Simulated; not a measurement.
# CH9N3Sn (singlet): geometry optimisation

Where does this start of CH9N3Sn (singlet) end when it is relaxed?

Computed with an electronic-structure code, Gaussian basis. Level: RKS PBE0/def2-SVP.

1 further run of the same task is left out (it didn't finish).

## 1. Where the work starts

14 atoms, charge 0, spin multiplicity 1.

Atoms are counted from 1 here; the program's logs count them from 0.

Bond lengths: C1–Sn2 2.075 Å, C1–H6 1.133 Å, C1–H7 1.110 Å, C1–H8 1.169 Å, Sn2–N3 2.034 Å, Sn2–N4 2.027 Å, Sn2–N5 2.077 Å, N3–H9 1.076 Å, N3–H10 1.044 Å, N4–H11 1.089 Å, N4–H12 1.089 Å, N5–H13 1.066 Å, N5–H14 1.012 Å. Angles: Sn2–C1–H6 112.8°, Sn2–C1–H7 112.2°, Sn2–C1–H8 110.5°, H6–C1–H7 108.4°, H6–C1–H8 105.6°, H7–C1–H8 107.1°, C1–Sn2–N3 108.7°, C1–Sn2–N4 111.2°, C1–Sn2–N5 109.9°, N3–Sn2–N4 108.5°, N3–Sn2–N5 110.0°, N4–Sn2–N5 108.6°, Sn2–N3–H9 110.2°, Sn2–N3–H10 109.7°, H9–N3–H10 104.6°, Sn2–N4–H11 106.5°, Sn2–N4–H12 106.0°, H11–N4–H12 100.7° and more.

The start is a generated structure. Sticks and bond lists go by distance. No spin-orbit coupling is included. Elements past krypton take def2 core potentials.

## 2. Relaxation

in.yaml

```yaml
crystal:
  periodic: [false, false, false]
  atoms:
    - {symbol: C, position_ang: [-1.404000, 1.061800, 0.010900]}
    - {symbol: Sn, position_ang: [0.295200, -0.129500, -0.022500]}
    - {symbol: N, position_ang: [1.581300, 0.529400, 1.408300]}
    - {symbol: N, position_ang: [-0.160800, -2.066900, 0.363500]}
    - {symbol: N, position_ang: [1.197300, -0.021900, -1.890300]}
    - {symbol: H, position_ang: [-2.160300, 0.770700, -0.780700]}
    - {symbol: H, position_ang: [-1.908800, 1.045600, 0.999500]}
    - {symbol: H, position_ang: [-1.126900, 2.175100, -0.214600]}
    - {symbol: H, position_ang: [1.103000, 0.515200, 2.372400]}
    - {symbol: H, position_ang: [1.807100, 1.535400, 1.241400]}
    - {symbol: H, position_ang: [-0.943700, -2.345900, -0.340100]}
    - {symbol: H, position_ang: [-0.721200, -2.064000, 1.297700]}
    - {symbol: H, position_ang: [0.456600, -0.363300, -2.577100]}
    - {symbol: H, position_ang: [1.972200, -0.670900, -1.839500]}
basis:
  gaussian: {orbitals: def2-SVP}
hamiltonian: {xc: pbe0}
relax: {f_tol: 0.01, max_steps: 150}
```

Started as:

```sh
> dft run in.yaml --threads 1 --pin off --events-out ev --progress --plain --max-ram 24576MiB --backend cuda --devices 0, --max-vram 18GiB
```

The log of the run:

```text
Functional definition: PBE0
  name "PBE0"
  cite "Adamo & Barone, J. Chem. Phys. 110, 6158 (1999) doi:10.1063/1.478522"
  cite "Perdew, Burke & Ernzerhof, Phys. Rev. Lett. 77, 3865 (1996) doi:10.1103/PhysRevLett.77.3865"
  parent pbe
  parameter a = 0.25
  parameter kappa = 0.804
  parameter beta = 0.06672455060314922
  exchange = (1 - a)*pbe_x(kappa = kappa, mu = beta*pi^2/3) + a*exact_x
  correlation = pbe_c(beta = beta)
1509 factors; integrals over basis functions are off by at most 3.3e-4 eV
mean field evaluation 1: about -11457.4428 eV, gradient 8.8e1 eV
mean field evaluation 2: about -11440.2708 eV, gradient 1.2e2 eV
mean field evaluation 4: about -11473.9015 eV, gradient 5.6e0 eV
mean field evaluation 8: about -11474.0235 eV, gradient 1.7e-1 eV
mean field evaluation 16: about -11474.0235 eV, gradient 5.8e-5 eV
mean field -11474.02354189 eV, -421.6625877920 hartree, gradient 5.8e-5 eV, S^2 0.000000; 0 other end points of the search recorded, 0 dependent functions left out
the calculation of the forces begins
reference -11474.02357586 eV, -421.6625890402 hartree; 29, 29 occupied and 98, 98 virtual orbitals, 1509 factors
relax step   1: F+E_penalty+E_count = -11474.02354189 eV  Δ(F+E_penalty+E_count) = +0.000e0 eV  max|allowed force component| = 3.088e0 eV/Å  Δτ_max = 0.0000 Å  (27 SCF iters, accepted)
these checks for a lower state are left out or cut short: starts, cluster_reference, orbital_swaps, neighbouring_geometries, increment
1509 factors; integrals over basis functions are off by at most 3.1e-4 eV
mean field -11474.51965010 eV, -421.6808194323 hartree, gradient 1.6e-5 eV, S^2 0.000000; 0 other end points of the search recorded, 0 dependent functions left out
the calculation of the forces begins
reference -11474.51968505 eV, -421.6808207168 hartree; 29, 29 occupied and 98, 98 virtual orbitals, 1509 factors
relax step   2: F+E_penalty+E_count = -11474.51965010 eV  Δ(F+E_penalty+E_count) = -4.961e-1 eV  max|allowed force component| = 1.385e0 eV/Å  Δτ_max = 0.1947 Å  (29 SCF iters, accepted)
these checks for a lower state are left out or cut short: starts, cluster_reference, orbital_swaps, neighbouring_geometries, increment
1509 factors; integrals over basis functions are off by at most 3.1e-4 eV
mean field -11474.61184506 eV, -421.6842075345 hartree, gradient 1.9e-5 eV, S^2 0.000000; 0 other end points of the search recorded, 0 dependent functions left out
the calculation of the forces begins
reference -11474.61187958 eV, -421.6842088032 hartree; 29, 29 occupied and 98, 98 virtual orbitals, 1509 factors
relax step   3: F+E_penalty+E_count = -11474.61184506 eV  Δ(F+E_penalty+E_count) = -9.219e-2 eV  max|allowed force component| = 1.314e-1 eV/Å  Δτ_max = 0.0811 Å  (29 SCF iters, accepted)
[... from here on, the SCF cycles and remarks between the steps are left out ...]
relax step   4: F+E_penalty+E_count = -11474.61558275 eV  Δ(F+E_penalty+E_count) = -3.738e-3 eV  max|allowed force component| = 1.764e-1 eV/Å  Δτ_max = 0.1090 Å  (29 SCF iters, accepted)
relax step   5: F+E_penalty+E_count = -11474.61611323 eV  Δ(F+E_penalty+E_count) = -5.305e-4 eV  max|allowed force component| = 3.135e-1 eV/Å  Δτ_max = 0.2000 Å  (28 SCF iters, accepted)
relax step   6: F+E_penalty+E_count = -11474.62288962 eV  Δ(F+E_penalty+E_count) = -6.776e-3 eV  max|allowed force component| = 1.453e-1 eV/Å  Δτ_max = 0.1874 Å  (29 SCF iters, accepted)
relax step   7: F+E_penalty+E_count = -11474.64423125 eV  Δ(F+E_penalty+E_count) = -2.134e-2 eV  max|allowed force component| = 9.705e-2 eV/Å  Δτ_max = 0.1999 Å  (29 SCF iters, accepted)
relax step   8: F+E_penalty+E_count = -11474.66010307 eV  Δ(F+E_penalty+E_count) = -1.587e-2 eV  max|allowed force component| = 5.751e-2 eV/Å  Δτ_max = 0.2000 Å  (29 SCF iters, accepted)
relax step   9: F+E_penalty+E_count = -11474.66751690 eV  Δ(F+E_penalty+E_count) = -7.414e-3 eV  max|allowed force component| = 1.124e-1 eV/Å  Δτ_max = 0.2000 Å  (29 SCF iters, accepted)
relax step  10: F+E_penalty+E_count = -11474.62497100 eV  Δ(F+E_penalty+E_count) = +4.255e-2 eV  max|allowed force component| = 1.042e0 eV/Å  Δτ_max = 0.1953 Å  (29 SCF iters, rejected (line search))
relax step  11: F+E_penalty+E_count = -11474.67133689 eV  Δ(F+E_penalty+E_count) = -3.820e-3 eV  max|allowed force component| = 4.097e-2 eV/Å  Δτ_max = 0.0975 Å  (29 SCF iters, accepted)
relax step  12: F+E_penalty+E_count = -11474.67440357 eV  Δ(F+E_penalty+E_count) = -3.067e-3 eV  max|allowed force component| = 2.993e-2 eV/Å  Δτ_max = 0.0999 Å  (30 SCF iters, accepted)
relax step  13: F+E_penalty+E_count = -11474.66894822 eV  Δ(F+E_penalty+E_count) = +5.455e-3 eV  max|allowed force component| = 5.180e-1 eV/Å  Δτ_max = 0.1464 Å  (30 SCF iters, rejected (line search))
relax step  14: F+E_penalty+E_count = -11474.67646801 eV  Δ(F+E_penalty+E_count) = -2.064e-3 eV  max|allowed force component| = 2.530e-2 eV/Å  Δτ_max = 0.0732 Å  (30 SCF iters, accepted)
relax step  15: F+E_penalty+E_count = -11474.67772735 eV  Δ(F+E_penalty+E_count) = -1.259e-3 eV  max|allowed force component| = 1.562e-1 eV/Å  Δτ_max = 0.0731 Å  (30 SCF iters, accepted)
relax step  16: F+E_penalty+E_count = -11474.67890981 eV  Δ(F+E_penalty+E_count) = -1.182e-3 eV  max|allowed force component| = 2.315e-1 eV/Å  Δτ_max = 0.0701 Å  (30 SCF iters, accepted)
relax step  17: F+E_penalty+E_count = -11474.68688743 eV  Δ(F+E_penalty+E_count) = -7.978e-3 eV  max|allowed force component| = 6.235e-2 eV/Å  Δτ_max = 0.1688 Å  (29 SCF iters, accepted)
relax step  18: F+E_penalty+E_count = -11474.69484603 eV  Δ(F+E_penalty+E_count) = -7.959e-3 eV  max|allowed force component| = 3.752e-2 eV/Å  Δτ_max = 0.1782 Å  (29 SCF iters, accepted)
relax step  19: F+E_penalty+E_count = -11474.65024318 eV  Δ(F+E_penalty+E_count) = +4.460e-2 eV  max|allowed force component| = 1.246e0 eV/Å  Δτ_max = 0.1965 Å  (29 SCF iters, rejected (line search))
relax step  20: F+E_penalty+E_count = -11474.69888061 eV  Δ(F+E_penalty+E_count) = -4.035e-3 eV  max|allowed force component| = 4.818e-2 eV/Å  Δτ_max = 0.0982 Å  (30 SCF iters, accepted)
relax step  21: F+E_penalty+E_count = -11474.69839409 eV  Δ(F+E_penalty+E_count) = +4.865e-4 eV  max|allowed force component| = 3.625e-1 eV/Å  Δτ_max = 0.0975 Å  (30 SCF iters, rejected (line search))
relax step  22: F+E_penalty+E_count = -11474.70178624 eV  Δ(F+E_penalty+E_count) = -2.906e-3 eV  max|allowed force component| = 3.044e-2 eV/Å  Δτ_max = 0.0488 Å  (30 SCF iters, accepted)
relax step  23: F+E_penalty+E_count = -11474.70342272 eV  Δ(F+E_penalty+E_count) = -1.636e-3 eV  max|allowed force component| = 1.071e-1 eV/Å  Δτ_max = 0.0494 Å  (30 SCF iters, accepted)
relax step  24: F+E_penalty+E_count = -11474.70456021 eV  Δ(F+E_penalty+E_count) = -1.137e-3 eV  max|allowed force component| = 1.865e-1 eV/Å  Δτ_max = 0.0642 Å  (30 SCF iters, accepted)
relax step  25: F+E_penalty+E_count = -11474.70792796 eV  Δ(F+E_penalty+E_count) = -3.368e-3 eV  max|allowed force component| = 1.954e-2 eV/Å  Δτ_max = 0.0731 Å  (30 SCF iters, accepted)
relax step  26: F+E_penalty+E_count = -11474.70774709 eV  Δ(F+E_penalty+E_count) = +1.809e-4 eV  max|allowed force component| = 1.178e-1 eV/Å  Δτ_max = 0.0307 Å  (31 SCF iters, rejected (line search))
relax step  27: F+E_penalty+E_count = -11474.70828766 eV  Δ(F+E_penalty+E_count) = -3.597e-4 eV  max|allowed force component| = 7.180e-3 eV/Å  Δτ_max = 0.0148 Å  (31 SCF iters, accepted)
relax step  28: F+E_penalty+E_count = -11474.70809508 eV  Δ(F+E_penalty+E_count) = +1.926e-4 eV  max|allowed force component| = 1.233e-1 eV/Å  Δτ_max = 0.0826 Å  (29 SCF iters, rejected (line search))
relax step  29: F+E_penalty+E_count = -11474.70890218 eV  Δ(F+E_penalty+E_count) = -6.145e-4 eV  max|allowed force component| = 1.169e-2 eV/Å  Δτ_max = 0.0403 Å  (30 SCF iters, accepted)
relax step  30: F+E_penalty+E_count = -11474.70898940 eV  Δ(F+E_penalty+E_count) = -8.722e-5 eV  max|allowed force component| = 4.766e-2 eV/Å  Δτ_max = 0.0412 Å  (30 SCF iters, accepted)
relax step  31: F+E_penalty+E_count = -11474.70915839 eV  Δ(F+E_penalty+E_count) = -1.690e-4 eV  max|allowed force component| = 2.047e-2 eV/Å  Δτ_max = 0.0078 Å  (24 SCF iters, accepted)
relax step  32: F+E_penalty+E_count = -11474.70924155 eV  Δ(F+E_penalty+E_count) = -8.316e-5 eV  max|allowed force component| = 8.422e-4 eV/Å  Δτ_max = 0.0079 Å  (24 SCF iters, accepted)
relax step  33: F+E_penalty+E_count = -11474.70927919 eV  Δ(F+E_penalty+E_count) = -3.764e-5 eV  max|allowed force component| = 2.526e-3 eV/Å  Δτ_max = 0.0133 Å  (31 SCF iters, accepted)
relax step  34: F+E_penalty+E_count = -11474.70930965 eV  Δ(F+E_penalty+E_count) = -3.045e-5 eV  max|allowed force component| = 1.303e-2 eV/Å  Δτ_max = 0.0278 Å  (31 SCF iters, accepted)
these checks for a lower state are left out or cut short: starts, cluster_reference, orbital_swaps, neighbouring_geometries, increment
1509 factors; integrals over basis functions are off by at most 3.6e-4 eV
mean field -11474.70933162 eV, -421.6877900998 hartree, gradient 6.9e-6 eV, S^2 0.000000; 0 other end points of the search recorded, 0 dependent functions left out
the calculation of the forces begins
reference -11474.70936642 eV, -421.6877913784 hartree; 29, 29 occupied and 98, 98 virtual orbitals, 1509 factors
relax step  35: F+E_penalty+E_count = -11474.70933162 eV  Δ(F+E_penalty+E_count) = -2.198e-5 eV  max|allowed force component| = 7.226e-3 eV/Å  Δτ_max = 0.0050 Å  (23 SCF iters, accepted)
1509 factors; integrals over basis functions are off by at most 3.6e-4 eV
mean field evaluation 256: about -11442.1648 eV, gradient 1.2e2 eV
mean field -11474.70933162 eV, -421.6877900998 hartree, gradient 6.9e-6 eV, S^2 0.000000; 1 other end points of the search recorded, 0 dependent functions left out
the calculation of the forces begins
reference -11474.70936642 eV, -421.6877913784 hartree; 29, 29 occupied and 98, 98 virtual orbitals, 1509 factors
Total energy: -11474.70936642 eV, -421.6877913784 hartree
Atom 0 at    -1.562805     1.229275    -0.024100 Å, force    -0.005467     0.001422    -0.000831 eV/Å
Atom 1 at     0.144391    -0.069938     0.031691 Å, force     0.000012     0.001005    -0.000348 eV/Å
Atom 2 at     1.709754     0.372619     1.255419 Å, force     0.000345     0.002383     0.000444 eV/Å
Atom 3 at    -0.478562    -1.867930     0.784013 Å, force     0.002075    -0.002019     0.001554 eV/Å
Atom 4 at     1.028107    -0.012795    -1.811600 Å, force    -0.001596    -0.000208    -0.002136 eV/Å
Atom 5 at    -2.067109     1.155431    -0.998637 Å, force     0.004788     0.002021     0.007164 eV/Å
Atom 6 at    -2.268317     0.947807     0.770319 Å, force     0.004988     0.003167    -0.005629 eV/Å
Atom 7 at    -1.243435     2.269802     0.128920 Å, force    -0.003694    -0.007226    -0.000277 eV/Å
Atom 8 at     1.462172     0.355315     2.242614 Å, force    -0.000109    -0.000648    -0.001054 eV/Å
Atom 9 at     2.135447     1.275468     1.055998 Å, force    -0.000512    -0.001576     0.000882 eV/Å
Atom 10 at     0.231977    -2.595580     0.729210 Å, force    -0.001573     0.001103    -0.000269 eV/Å
Atom 11 at    -1.321507    -2.230868     0.342990 Å, force    -0.000126     0.000943    -0.000301 eV/Å
Atom 12 at     0.394589    -0.213007    -2.583014 Å, force    -0.000075    -0.000077    -0.000411 eV/Å
Atom 13 at     1.822299    -0.644800    -1.894925 Å, force     0.000945    -0.000291     0.001212 eV/Å
Dipole moment:    -0.246685    -0.046639    -0.161673 e Å
```

Wall time 1.9 min (1 × NVIDIA H100 80GB HBM3 with 1 thread of AMD EPYC 7R13 (Zen 3), shared host); peak host memory 0.86 GiB.

Along the way: (not every step is listed) (the energy doesn't fall at every step)

```csv
step,energy from step 1 (eV),largest force component (eV/Å)
1,0.0000,3.0879
2,-0.4961,1.3847
3,-0.5883,0.1314
4,-0.5920,0.1764
5,-0.5926,0.3135
6,-0.5993,0.1453
7,-0.6207,0.0970
8,-0.6366,0.0575
9,-0.6440,0.1124
11,-0.6478,0.0410
13,-0.6454,0.5180
15,-0.6542,0.1562
17,-0.6633,0.0624
19,-0.6267,1.2455
21,-0.6749,0.3625
23,-0.6799,0.1071
25,-0.6844,0.0195
27,-0.6847,0.0072
29,-0.6854,0.0117
30,-0.6854,0.0477
31,-0.6856,0.0205
32,-0.6857,0.0008
33,-0.6857,0.0025
34,-0.6858,0.0130
35,-0.6858,0.0072
```

The force was under the threshold of 0.01 eV/Å already at step 27, but the program went on to step 35.

Close pairs (by a distance rule), those that changed most:

```csv
bond,before (Å),after (Å),change (Å)
N4–H12,1.089,1.018,-0.071
C1–Sn2,2.075,2.146,+0.071
N4–H11,1.089,1.019,-0.070
C1–H8,1.169,1.099,-0.070
N3–H9,1.076,1.018,-0.058
N5–H13,1.066,1.018,-0.048
C1–H6,1.133,1.100,-0.033
Sn2–N5,2.077,2.045,-0.032
```

Mulliken charges at the end point, from the report:

C1 -0.38; Sn2 0.76; N3 -0.46; N4 -0.47; N5 -0.47; H6 0.08; H7 0.08; H8 0.08; H9 0.13; H10 0.13; H11 0.13; H12 0.12; H13 0.12; H14 0.13

At the end: Bond lengths: C1–Sn2 2.146 Å, C1–H6 1.100 Å, C1–H7 1.099 Å, C1–H8 1.099 Å, Sn2–N3 2.036 Å, Sn2–N4 2.046 Å, Sn2–N5 2.045 Å, N3–H9 1.018 Å, N3–H10 1.018 Å, N4–H11 1.019 Å, N4–H12 1.018 Å, N5–H13 1.018 Å, N5–H14 1.018 Å. Angles: Sn2–C1–H6 110.3°, Sn2–C1–H7 109.7°, Sn2–C1–H8 109.8°, H6–C1–H7 109.2°, H6–C1–H8 108.7°, H7–C1–H8 109.2°, C1–Sn2–N3 119.7°, C1–Sn2–N4 107.4°, C1–Sn2–N5 107.7°, N3–Sn2–N4 101.8°, N3–Sn2–N5 101.7°, N4–Sn2–N5 119.2°, Sn2–N3–H9 113.1°, Sn2–N3–H10 113.4°, H9–N3–H10 107.9°, Sn2–N4–H11 113.3°, Sn2–N4–H12 114.0°, H11–N4–H12 107.4° and more.

## 3. What came out

| quantity | value |
| --- | --- |
| steps | 35 |
| energy gained | 0.686 eV |
| shift from the start (rms) | 0.617 Å |
| total energy | -11474.7094 eV |
| dipole moment | 1.43 D |

What this shows: The bonds of the start are those of the end. N4–H12 went from 1.089 to 1.018 Å. No vibrations were run, so this is a stationary point, not a proven minimum, and this spin need not be the ground state's.
